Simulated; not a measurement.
# C₃H₁₀AlClO: a spread of methods and bases, part 2 of 2

Gaussian basis; the settings change from run to run. Earlier steps stand in the parts before.

## Step 6: LC-wPBE/def2-TZVP

Options: unrestricted orbitals.

in.yaml reads:

```yaml
crystal:
  periodic: [false, false, false]
  atoms:
    - {symbol: C, position_ang: [1.408990, -1.644027, 0.221536]}
    - {symbol: O, position_ang: [1.007836, -0.433298, 0.870314]}
    - {symbol: Al, position_ang: [-0.267060, 0.884617, 0.108293]}
    - {symbol: C, position_ang: [-0.204003, 0.523571, -1.815842]}
    - {symbol: C, position_ang: [-1.900684, 0.657914, 1.151037]}
    - {symbol: Cl, position_ang: [1.027640, 2.507899, 0.752884]}
    - {symbol: H, position_ang: [0.498860, -2.189037, -0.018144]}
    - {symbol: H, position_ang: [1.957167, -1.429917, -0.696837]}
    - {symbol: H, position_ang: [2.017450, -2.237000, 0.904379]}
    - {symbol: H, position_ang: [1.769329, 0.098939, 1.141055]}
    - {symbol: H, position_ang: [-0.625202, -0.452870, -2.079348]}
    - {symbol: H, position_ang: [0.809873, 0.572944, -2.225171]}
    - {symbol: H, position_ang: [-0.794739, 1.270420, -2.356741]}
    - {symbol: H, position_ang: [-2.361316, -0.321603, 0.983028]}
    - {symbol: H, position_ang: [-1.717997, 0.759342, 2.224539]}
    - {symbol: H, position_ang: [-2.649042, 1.409305, 0.879219]}
basis:
  gaussian: {orbitals: def2-TZVP}
magnetization: {spin_polarized: true, initial_magnetization: 0}
hamiltonian: {xc: {name: LC-wPBE}}
output: {forces: true}
```

Command:

```bash
$ dft run in.yaml --threads 4 --pin off --events-out ev --progress --plain --max-ram 11315MiB
```

Standard output:

```text
Functional definition: LC-wPBE
  name "LC-wPBE"
  cite "Vydrov & Scuseria, J. Chem. Phys. 125, 234109 (2006) doi:10.1063/1.2409292"
  cite "Heyd & Scuseria, J. Chem. Phys. 120, 7274 (2004) doi:10.1063/1.1668634"
  cite "Ernzerhof & Perdew, J. Chem. Phys. 109, 3313 (1998) doi:10.1063/1.476928"
  cite "Perdew, Burke & Ernzerhof, Phys. Rev. Lett. 77, 3865 (1996) doi:10.1103/PhysRevLett.77.3865"
  parent pbe
  parameter omega = 0.4/bohr
  exchange = pbe_x_sr(omega) + exact_x_lr(omega)
  correlation = pbe_c
1646 factors; their error is unknown
573 factors; integrals over basis functions are off by at most 2.0e-5 eV
mean field evaluation 1: about -24430.9726 eV, gradient 4.2e1 eV
mean field evaluation 2: about -24434.5029 eV, gradient 3.1e1 eV
mean field evaluation 4: about -24438.0106 eV, gradient 1.8e0 eV
mean field evaluation 8: about -24438.0306 eV, gradient 9.3e-2 eV
mean field evaluation 16: about -24437.9902 eV, gradient 5.7e-5 eV
mean field -24437.99021781 eV, -898.0795758397 hartree, gradient 1.4e-5 eV, S^2 0.000000; 0 other end points of the search recorded, 0 dependent functions left out
the calculation of the forces begins
reference -24437.99021782 eV, -898.0795758400 hartree; 33, 33 occupied and 225, 225 virtual orbitals, 1646 factors
Total energy: -24437.99021782 eV, -898.0795758400 hartree
Atom 0 at     1.408990    -1.644027     0.221536 Å, force    -0.019572    -0.039385    -0.004250 eV/Å
Atom 1 at     1.007836    -0.433298     0.870314 Å, force     0.058359    -0.006475    -0.042683 eV/Å
Atom 2 at    -0.267060     0.884617     0.108293 Å, force    -0.014361     0.043741     0.011452 eV/Å
Atom 3 at    -0.204003     0.523571    -1.815842 Å, force    -0.006244     0.005047     0.002246 eV/Å
Atom 4 at    -1.900684     0.657914     1.151037 Å, force     0.001867     0.011054    -0.019236 eV/Å
Atom 5 at     1.027640     2.507899     0.752884 Å, force    -0.073042    -0.064274    -0.036712 eV/Å
Atom 6 at     0.498860    -2.189037    -0.018144 Å, force     0.031531     0.005017     0.004695 eV/Å
Atom 7 at     1.957167    -1.429917    -0.696837 Å, force    -0.019683     0.006349     0.036205 eV/Å
Atom 8 at     2.017450    -2.237000     0.904379 Å, force    -0.021458     0.024247    -0.017549 eV/Å
Atom 9 at     1.769329     0.098939     1.141055 Å, force    -0.002190    -0.012467     0.021635 eV/Å
Atom 10 at    -0.625202    -0.452870    -2.079348 Å, force     0.022762     0.055709     0.018479 eV/Å
Atom 11 at     0.809873     0.572944    -2.225171 Å, force    -0.056298     0.000814     0.027324 eV/Å
Atom 12 at    -0.794739     1.270420    -2.356741 Å, force     0.033251    -0.040521     0.035324 eV/Å
Atom 13 at    -2.361316    -0.321603     0.983028 Å, force     0.028818     0.056030     0.008843 eV/Å
Atom 14 at    -1.717997     0.759342     2.224539 Å, force    -0.004726    -0.004488    -0.061437 eV/Å
Atom 15 at    -2.649042     1.409305     0.879219 Å, force     0.040986    -0.040398     0.015664 eV/Å
Dipole moment:     0.431003    -0.993489    -0.008383 e Å
```

Wall time 8.5 s (4 threads of Arm Neoverse V2, shared host); peak memory 0.74 GiB.

Largest force 0.104 eV/Å, dipole 5.20 D, ⟨S²⟩ 0.000.

## Step 7: wB97X/def2-SVPD

Options: coordinates scaled by 1.05.

in.yaml reads:

```yaml
crystal:
  periodic: [false, false, false]
  atoms:
    - {symbol: C, position_ang: [1.479440, -1.726229, 0.232612]}
    - {symbol: O, position_ang: [1.058227, -0.454963, 0.913830]}
    - {symbol: Al, position_ang: [-0.280413, 0.928848, 0.113708]}
    - {symbol: C, position_ang: [-0.214203, 0.549750, -1.906634]}
    - {symbol: C, position_ang: [-1.995718, 0.690809, 1.208589]}
    - {symbol: Cl, position_ang: [1.079022, 2.633294, 0.790528]}
    - {symbol: H, position_ang: [0.523803, -2.298489, -0.019051]}
    - {symbol: H, position_ang: [2.055025, -1.501413, -0.731679]}
    - {symbol: H, position_ang: [2.118322, -2.348850, 0.949598]}
    - {symbol: H, position_ang: [1.857795, 0.103886, 1.198108]}
    - {symbol: H, position_ang: [-0.656463, -0.475513, -2.183315]}
    - {symbol: H, position_ang: [0.850366, 0.601592, -2.336430]}
    - {symbol: H, position_ang: [-0.834476, 1.333941, -2.474578]}
    - {symbol: H, position_ang: [-2.479382, -0.337683, 1.032179]}
    - {symbol: H, position_ang: [-1.803897, 0.797309, 2.335766]}
    - {symbol: H, position_ang: [-2.781494, 1.479771, 0.923180]}
basis:
  gaussian: {orbitals: def2-SVPD}
hamiltonian: {xc: {name: wB97X}}
```

Same command.

Standard output:

```text
Functional definition: wB97X
  name "wB97X"
  cite "Chai & Head-Gordon, J. Chem. Phys. 128, 084106 (2008) doi:10.1063/1.2834918"
  cite "Becke, J. Chem. Phys. 107, 8554 (1997) doi:10.1063/1.475007"
  parameter omega = 0.3/bohr
  parameter cx = 0.157706
  parameter cx1 = 0.726479
  parameter cx2 = 1.04760
  parameter cx3 = -5.70635
  parameter cx4 = 13.2794
  parameter css1 = -4.33879
  parameter css2 = 18.2308
  parameter css3 = -31.7430
  parameter css4 = 17.2901
  parameter cos1 = 2.37031
  parameter cos2 = -11.3995
  parameter cos3 = 6.58405
  parameter cos4 = -3.78132
  # The coefficients of nought are those of the uniform gas.
  exchange = spin_sum(e_x_unif_sr(omega)*poly(b97_u_x, 1 - cx, cx1, cx2, cx3, cx4)) + cx*exact_x_sr(omega)
      + exact_x_lr(omega)
  correlation = spin_sum(e_c_pw_same_spin*poly(b97_u_same, 1, css1, css2, css3, css4))
      + integral(e_c_pw_opposite_spin*poly(b97_u_opposite, 1, cos1, cos2, cos3, cos4))
1846 factors; their error is unknown
762 factors; integrals over basis functions are off by at most 2.0e-5 eV
mean field evaluation 1: about -24427.0188 eV, gradient 4.9e1 eV
mean field evaluation 2: about -24429.1824 eV, gradient 4.0e1 eV
mean field evaluation 4: about -24432.4761 eV, gradient 1.9e0 eV
mean field evaluation 8: about -24432.4885 eV, gradient 9.7e-2 eV
mean field evaluation 16: about -24432.5216 eV, gradient 4.9e-5 eV
mean field -24432.52159527 eV, -897.8786076681 hartree, gradient 4.9e-5 eV, S^2 0.000000; 0 other end points of the search recorded, 0 dependent functions left out
reference -24432.52154416 eV, -897.8786057901 hartree; 33, 33 occupied and 181, 181 virtual orbitals, 1846 factors
Total energy: -24432.52154416 eV, -897.8786057901 hartree
```

It took 11 s on 4 threads of Arm Neoverse V2, shared host; peak memory 0.75 GiB.

## Step 8: B97/def2-TZVPD

in.yaml reads:

```yaml
crystal:
  periodic: [false, false, false]
  atoms:
    - {symbol: C, position_ang: [1.408990, -1.644027, 0.221536]}
    - {symbol: O, position_ang: [1.007836, -0.433298, 0.870314]}
    - {symbol: Al, position_ang: [-0.267060, 0.884617, 0.108293]}
    - {symbol: C, position_ang: [-0.204003, 0.523571, -1.815842]}
    - {symbol: C, position_ang: [-1.900684, 0.657914, 1.151037]}
    - {symbol: Cl, position_ang: [1.027640, 2.507899, 0.752884]}
    - {symbol: H, position_ang: [0.498860, -2.189037, -0.018144]}
    - {symbol: H, position_ang: [1.957167, -1.429917, -0.696837]}
    - {symbol: H, position_ang: [2.017450, -2.237000, 0.904379]}
    - {symbol: H, position_ang: [1.769329, 0.098939, 1.141055]}
    - {symbol: H, position_ang: [-0.625202, -0.452870, -2.079348]}
    - {symbol: H, position_ang: [0.809873, 0.572944, -2.225171]}
    - {symbol: H, position_ang: [-0.794739, 1.270420, -2.356741]}
    - {symbol: H, position_ang: [-2.361316, -0.321603, 0.983028]}
    - {symbol: H, position_ang: [-1.717997, 0.759342, 2.224539]}
    - {symbol: H, position_ang: [-2.649042, 1.409305, 0.879219]}
basis:
  gaussian: {orbitals: def2-TZVPD}
hamiltonian: {xc: {name: B97}}
output: {forces: true}
```

The command is unchanged.

Standard output:

```text
Functional definition: B97
  name "B97"
  cite "Becke, J. Chem. Phys. 107, 8554 (1997) doi:10.1063/1.475007"
  parameter cx = 0.1943
  parameter cx0 = 0.8094
  parameter cx1 = 0.5073
  parameter cx2 = 0.7481
  parameter css0 = 0.1737
  parameter css1 = 2.3487
  parameter css2 = -2.4868
  parameter cos0 = 0.9454
  parameter cos1 = 0.7471
  parameter cos2 = -4.5961
  exchange = spin_sum(e_x_unif_s*poly(b97_u_x, cx0, cx1, cx2)) + cx*exact_x
  correlation = spin_sum(e_c_pw_same_spin*poly(b97_u_same, css0, css1, css2))
      + integral(e_c_pw_opposite_spin*poly(b97_u_opposite, cos0, cos1, cos2))
1785 factors; their error is unknown
mean field evaluation 1: about -24426.2602 eV, gradient 8.7e1 eV
mean field evaluation 2: about -24416.8598 eV, gradient 1.0e2 eV
mean field evaluation 4: about -24442.3017 eV, gradient 6.7e0 eV
mean field evaluation 8: about -24442.3817 eV, gradient 7.7e-2 eV
mean field evaluation 16: about -24442.3842 eV, gradient 2.3e-4 eV
mean field -24442.38424290 eV, -898.2410532835 hartree, gradient 4.8e-5 eV, S^2 0.000000; 0 other end points of the search recorded, 0 dependent functions left out
the calculation of the forces begins
reference -24442.38428856 eV, -898.2410549616 hartree; 33, 33 occupied and 297, 297 virtual orbitals, 1785 factors
Total energy: -24442.38428856 eV, -898.2410549616 hartree
Atom 0 at     1.408990    -1.644027     0.221536 Å, force     0.092169    -0.275402    -0.102958 eV/Å
Atom 1 at     1.007836    -0.433298     0.870314 Å, force    -0.055631     0.117867     0.154472 eV/Å
Atom 2 at    -0.267060     0.884617     0.108293 Å, force    -0.076152     0.014103    -0.032380 eV/Å
Atom 3 at    -0.204003     0.523571    -1.815842 Å, force    -0.020285     0.007456    -0.080839 eV/Å
Atom 4 at    -1.900684     0.657914     1.151037 Å, force    -0.067359    -0.002428     0.031184 eV/Å
Atom 5 at     1.027640     2.507899     0.752884 Å, force     0.117579     0.215185     0.060763 eV/Å
Atom 6 at     0.498860    -2.189037    -0.018144 Å, force    -0.033291    -0.036576    -0.009637 eV/Å
Atom 7 at     1.957167    -1.429917    -0.696837 Å, force     0.034770    -0.004389    -0.036076 eV/Å
Atom 8 at     2.017450    -2.237000     0.904379 Å, force     0.032609    -0.033297     0.024002 eV/Å
Atom 9 at     1.769329     0.098939     1.141055 Å, force     0.081846     0.026862     0.047210 eV/Å
Atom 10 at    -0.625202    -0.452870    -2.079348 Å, force    -0.021442    -0.051938    -0.030953 eV/Å
Atom 11 at     0.809873     0.572944    -2.225171 Å, force     0.049252    -0.000963    -0.039396 eV/Å
Atom 12 at    -0.794739     1.270420    -2.356741 Å, force    -0.032506     0.037210    -0.046167 eV/Å
Atom 13 at    -2.361316    -0.321603     0.983028 Å, force    -0.039646    -0.054592     0.001355 eV/Å
Atom 14 at    -1.717997     0.759342     2.224539 Å, force    -0.006948     0.002889     0.065180 eV/Å
Atom 15 at    -2.649042     1.409305     0.879219 Å, force    -0.054965     0.038011    -0.005760 eV/Å
Dipole moment:     0.404492    -0.966465    -0.008213 e Å
```

Wall time 20 s (4 threads of Arm Neoverse V2, shared host); peak memory 1.5 GiB.

Largest force 0.308 eV/Å, dipole 5.03 D.

## Step 9: LC-wPBE/6-31G*

Options: atoms shaken by 0.03 Å, high accuracy.

in.yaml reads:

```yaml
crystal:
  periodic: [false, false, false]
  atoms:
    - {symbol: C, position_ang: [1.424829, -1.635800, 0.227162]}
    - {symbol: O, position_ang: [0.980285, -0.373432, 0.841002]}
    - {symbol: Al, position_ang: [-0.299583, 0.922024, 0.158980]}
    - {symbol: C, position_ang: [-0.203810, 0.562121, -1.805239]}
    - {symbol: C, position_ang: [-1.910811, 0.631920, 1.139508]}
    - {symbol: Cl, position_ang: [0.985792, 2.549337, 0.692882]}
    - {symbol: H, position_ang: [0.539254, -2.186931, -0.046792]}
    - {symbol: H, position_ang: [1.963429, -1.436334, -0.659303]}
    - {symbol: H, position_ang: [2.025834, -2.231686, 0.913163]}
    - {symbol: H, position_ang: [1.799615, 0.113244, 1.174026]}
    - {symbol: H, position_ang: [-0.639002, -0.439573, -2.131858]}
    - {symbol: H, position_ang: [0.828943, 0.539072, -2.211012]}
    - {symbol: H, position_ang: [-0.806079, 1.288354, -2.346019]}
    - {symbol: H, position_ang: [-2.280218, -0.330427, 0.957683]}
    - {symbol: H, position_ang: [-1.742558, 0.770298, 2.304751]}
    - {symbol: H, position_ang: [-2.656199, 1.463875, 0.904111]}
basis:
  gaussian: {orbitals: "6-31G*"}
hamiltonian: {xc: {name: LC-wPBE}}
accuracy: high
output: {forces: true}
```

Launched as before.

Standard output:

```text
Functional definition: LC-wPBE
  name "LC-wPBE"
  cite "Vydrov & Scuseria, J. Chem. Phys. 125, 234109 (2006) doi:10.1063/1.2409292"
  cite "Heyd & Scuseria, J. Chem. Phys. 120, 7274 (2004) doi:10.1063/1.1668634"
  cite "Ernzerhof & Perdew, J. Chem. Phys. 109, 3313 (1998) doi:10.1063/1.476928"
  cite "Perdew, Burke & Ernzerhof, Phys. Rev. Lett. 77, 3865 (1996) doi:10.1103/PhysRevLett.77.3865"
  parent pbe
  parameter omega = 0.4/bohr
  exchange = pbe_x_sr(omega) + exact_x_lr(omega)
  correlation = pbe_c
2795 factors; integrals over basis functions are off by at most 7.7e-9 eV
786 factors; integrals over basis functions are off by at most 2.1e-9 eV
mean field evaluation 1: about -24428.9609 eV, gradient 4.6e1 eV
mean field evaluation 2: about -24431.5144 eV, gradient 3.3e1 eV
mean field evaluation 4: about -24433.6652 eV, gradient 2.0e0 eV
mean field evaluation 8: about -24433.6680 eV, gradient 7.0e-2 eV
mean field evaluation 16: about -24433.6680 eV, gradient 2.4e-5 eV
mean field -24433.66803873 eV, -897.9207386884 hartree, gradient 7.6e-8 eV, S^2 0.000000; 0 other end points of the search recorded, 0 dependent functions left out
the calculation of the forces begins
reference -24433.66803873 eV, -897.9207386884 hartree; 33, 33 occupied and 85, 85 virtual orbitals, 2795 factors
Total energy: -24433.66803873 eV, -897.9207386884 hartree
Atom 0 at     1.424829    -1.635800     0.227162 Å, force    -0.930099     0.601878     0.929525 eV/Å
Atom 1 at     0.980285    -0.373432     0.841002 Å, force     2.437273    -0.855156     0.613193 eV/Å
Atom 2 at    -0.299583     0.922024     0.158980 Å, force     0.331376    -0.166696    -1.378117 eV/Å
Atom 3 at    -0.203810     0.562121    -1.805239 Å, force    -0.169477    -1.594287    -0.056961 eV/Å
Atom 4 at    -1.910811     0.631920     1.139508 Å, force     0.053413     3.320098     2.922733 eV/Å
Atom 5 at     0.985792     2.549337     0.692882 Å, force     0.176940     0.409645     0.226350 eV/Å
Atom 6 at     0.539254    -2.186931    -0.046792 Å, force    -0.423605    -0.113905     0.084814 eV/Å
Atom 7 at     1.963429    -1.436334    -0.659303 Å, force     0.776624     0.409267    -1.073038 eV/Å
Atom 8 at     2.025834    -2.231686     0.913163 Å, force    -0.057881     0.229709     0.278130 eV/Å
Atom 9 at     1.799615     0.113244     1.174026 Å, force    -1.503238    -0.604181    -0.525240 eV/Å
Atom 10 at    -0.639002    -0.439573    -2.131858 Å, force     0.351446     1.002438     0.585554 eV/Å
Atom 11 at     0.828943     0.539072    -2.211012 Å, force    -0.443538     0.390939     0.148205 eV/Å
Atom 12 at    -0.806079     1.288354    -2.346019 Å, force     0.121408     0.342521    -0.255364 eV/Å
Atom 13 at    -2.280218    -0.330427     0.957683 Å, force    -1.082570    -1.523090    -0.254269 eV/Å
Atom 14 at    -1.742558     0.770298     2.304751 Å, force    -0.263650    -0.499988    -2.304892 eV/Å
Atom 15 at    -2.656199     1.463875     0.904111 Å, force     0.625576    -1.349193     0.059379 eV/Å
Dipole moment:     0.455597    -1.105671     0.076682 e Å
```

Run time: 7.5 s. Hardware: 4 threads of Arm Neoverse V2, shared host; peak memory 0.54 GiB.

Largest force 4.424 eV/Å, dipole 5.76 D.

## Step 10: r2SCAN0/aug-cc-pVDZ

This run has D3(BJ) dispersion, the search for lower states set to light.

in.yaml reads:

```yaml
crystal:
  periodic: [false, false, false]
  atoms:
    - {symbol: C, position_ang: [1.408990, -1.644027, 0.221536]}
    - {symbol: O, position_ang: [1.007836, -0.433298, 0.870314]}
    - {symbol: Al, position_ang: [-0.267060, 0.884617, 0.108293]}
    - {symbol: C, position_ang: [-0.204003, 0.523571, -1.815842]}
    - {symbol: C, position_ang: [-1.900684, 0.657914, 1.151037]}
    - {symbol: Cl, position_ang: [1.027640, 2.507899, 0.752884]}
    - {symbol: H, position_ang: [0.498860, -2.189037, -0.018144]}
    - {symbol: H, position_ang: [1.957167, -1.429917, -0.696837]}
    - {symbol: H, position_ang: [2.017450, -2.237000, 0.904379]}
    - {symbol: H, position_ang: [1.769329, 0.098939, 1.141055]}
    - {symbol: H, position_ang: [-0.625202, -0.452870, -2.079348]}
    - {symbol: H, position_ang: [0.809873, 0.572944, -2.225171]}
    - {symbol: H, position_ang: [-0.794739, 1.270420, -2.356741]}
    - {symbol: H, position_ang: [-2.361316, -0.321603, 0.983028]}
    - {symbol: H, position_ang: [-1.717997, 0.759342, 2.224539]}
    - {symbol: H, position_ang: [-2.649042, 1.409305, 0.879219]}
basis:
  gaussian: {orbitals: aug-cc-pVDZ}
hamiltonian: {xc: {name: r2SCAN0}, dispersion: d3bj}
scf: {lower_state_search: light}
```

The command is unchanged.

Standard output:

```text
Warning: the engine holds no damping parameters fitted to this dispersion correction and functional, so the run takes those fitted to r2scan0 beside the three-body term, which d3bj leaves out (hamiltonian.dispersion, under Limitations)
Functional definition: r2SCAN0
  name "r2SCAN0"
  cite "Bursch, Neugebauer, Ehlert & Grimme, J. Chem. Phys. 156, 134105 (2022) doi:10.1063/5.0086040"
  cite "Furness, Kaplan, Ning, Perdew & Sun, J. Phys. Chem. Lett. 11, 8208 (2020) doi:10.1021/acs.jpclett.0c02405"
  cite "Furness, Kaplan, Ning, Perdew & Sun, J. Phys. Chem. Lett. 11, 9248 (2020) doi:10.1021/acs.jpclett.0c03077"
  parent r2scan
  parameter a = 0.25
  parameter k0 = 0.174
  parameter k1 = 0.065
  parameter a1 = 4.9479
  exchange = (1 - a)*r2scan_x(k0 = k0, k1 = k1, a1 = a1) + a*exact_x
  correlation = r2scan_c
2245 factors; their error is unknown
mean field evaluation 1: about -24424.5295 eV, gradient 8.0e1 eV
mean field evaluation 2: about -24422.5433 eV, gradient 8.1e1 eV
mean field evaluation 4: about -24439.1349 eV, gradient 4.0e0 eV
mean field evaluation 8: about -24439.1682 eV, gradient 5.2e-2 eV
mean field evaluation 16: about -24439.3002 eV, gradient 3.1e-5 eV
mean field -24439.30020471 eV, -898.1277169705 hartree, gradient 3.1e-5 eV, S^2 0.000000; 0 other end points of the search recorded, 0 dependent functions left out
reference -24439.30023172 eV, -898.1277179631 hartree; 33, 33 occupied and 203, 203 virtual orbitals, 2245 factors
Total energy: -24439.42955607 eV, -898.1324705451 hartree
```

Wall time 10 s (4 threads of Arm Neoverse V2, shared host); peak memory 0.72 GiB.

## Step 11: The runs in one table

```csv
level,charge,multiplicity,geometry,functions,energy (eV),time
r2SCAN0/def2-TZVPP,0,1,relaxed,348,-24441.622,11 s
PBE-QIDH/def2-mTZVPP,0,1,shaken,180,-24418.602,20 s
PBE-QIDH/def2-TZVP,0,1,shaken,258,-24427.014,22 s
LC-wPBE/def2-TZVPD,1,2,relaxed,330,-24428.482,70 s
LC-wPBE/def2-TZVP,0,1,relaxed,258,-24437.990,8.5 s
wB97X/def2-SVPD,0,1,scaled,214,-24432.522,11 s
B97/def2-TZVPD,0,1,relaxed,330,-24442.384,20 s
LC-wPBE/6-31G*,0,1,shaken,118,-24433.668,7.5 s
r2SCAN0/aug-cc-pVDZ,0,1,relaxed,236,-24439.430,10 s
```

## Step 12: Results

The summary covers parts 1 to 2.

| quantity | value |
| --- | --- |
| runs | 9 |
| quickest | LC-wPBE/6-31G*, 7.5 s |
| slowest | LC-wPBE/def2-TZVPD, 70 s |
| spread of total energies, same state and geometry | 4.4 eV |
| dipole, same state and geometry | 5.03 to 5.20 D |

What this shows: Run time spans a factor of 9, from LC-wPBE/6-31G* to LC-wPBE/def2-TZVPD. The jobs differ in tasks and options as well as level. The totals spread over 4 eV; they can't be compared across methods or bases. At the PBE0-D4/def2-TZVP geometry and in the same state, the sound runs without point charges leave forces up to 0.31 eV/Å (B97/def2-TZVPD), against 22.1 eV/Å where the atoms were moved. At that geometry and state the dipole changes by 3 % between the lowest and highest value.
